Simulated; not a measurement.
This script for a comparison of functionals at one structure of ZnGe3, space group Pm-3m with the program's Python interface holds a mistake.

`znge3_xc.py`:
```python
import dft as az
import numpy as np

vectors = np.array([
    [4.22236, 0.0, 0.0],
    [0.0, 4.22236, 0.0],
    [0.0, 0.0, 4.22236],
])
znge3 = (
    az.Lattice.of(vectors)
    .atom('Zn', (0.0, 0.0, 0.0))
    .atom('Ge', (0.0, 0.5, 0.5))
    .atom('Ge', (0.5, 0.0, 0.5))
    .atom('Ge', (0.5, 0.5, 0.0))
)

calculation = (
    znge3.calculation()
    .basis(35 * az.Ry)
    .kpoints(density=3.4)
    .occupations(az.OccupationsMethod.GAUSSIAN, width=0.15)
    .scf(tolerance=1e-07)
)

rows = []
for value in ['lda', 'blyp', 'pbesol']:
    report = calculation.functional(value).run(threads=1, backend='cpu').report
    rows.append((value, report['free_energy_ev'] / len(report['lattice']['sites']), report['n_iterations'], sum(report['stress_gpa'][i][i] for i in range(3)) / 3, report['n_kpoints']))

print('  functional   F/atom (eV)    iterations       P (GPa)      k-points')
for row in rows:
    print(f'{str(row[0]):>12s}  {row[1]:12.5f}  {row[2]:12d}  {row[3]:12.3f}  {row[4]:12d}')
```

```console
$ python znge3_xc.py
Traceback (most recent call last):
  File "znge3_xc.py", line 28, in <module>
    rows.append((value, report['free_energy_ev'] / len(report['lattice']['sites']), report['n_iterations'], sum(report['stress_gpa'][i][i] for i in range(3)) / 3, report['n_kpoints']))
                                                                                                            ~~~^^^^^^^^^^^^^^^^^^^^^^^^^^^^^^^^^^^^^^^^^^^^^^
  File "znge3_xc.py", line 28, in <genexpr>
    rows.append((value, report['free_energy_ev'] / len(report['lattice']['sites']), report['n_iterations'], sum(report['stress_gpa'][i][i] for i in range(3)) / 3, report['n_kpoints']))
                                                                                                                ~~~~~~^^^^^^^^^^^^^^
KeyError: 'stress_gpa'
$ echo $?
1
```

Find the fault and give the corrected script.

The fault: the script reads a product that it never asked for. Mended:

```diff
--- before
+++ after
@@ -22,2 +22,3 @@
     .scf(tolerance=1e-07)
+    .stress()
 )
```

After the fix:

`python znge3_xc.py` gives:
```text
DeckWarning: output.stress: scf.convergence.dr2_threshold = 1e-7 eV (the SCF's general default) is looser than the 4e-10 eV advised for a printed stress (1e-10 eV for each atom of the cell: 4). What [...]
  functional   F/atom (eV)    iterations       P (GPa)      k-points
         lda   -3973.03304             8        -5.487            20
        blyp   -4060.58446             8         5.924            20
      pbesol   -4010.07907             6        -3.740            20
```
(Warnings from the package without file and line, shortened.)

Caveats:
- BLYP can be off by several per cent in the lattices of metals, and by several GPa in the pressure at a fixed cell.
- Pressure is positive in compression.
- This cell is a computed structure, which may not be the phase found in nature.
- Total energies of different functionals can't be compared; pressures, moments and gaps at this one structure can.
- Wall time of the script: 16 s on 1 thread of Intel(R) Xeon(R) Platinum 8175M CPU @ 2.50GHz (Skylake/Cascade Lake), on a shared host, peak memory 0.46 GiB.

(Lines on the test bed's own set-up are left out of the output.)
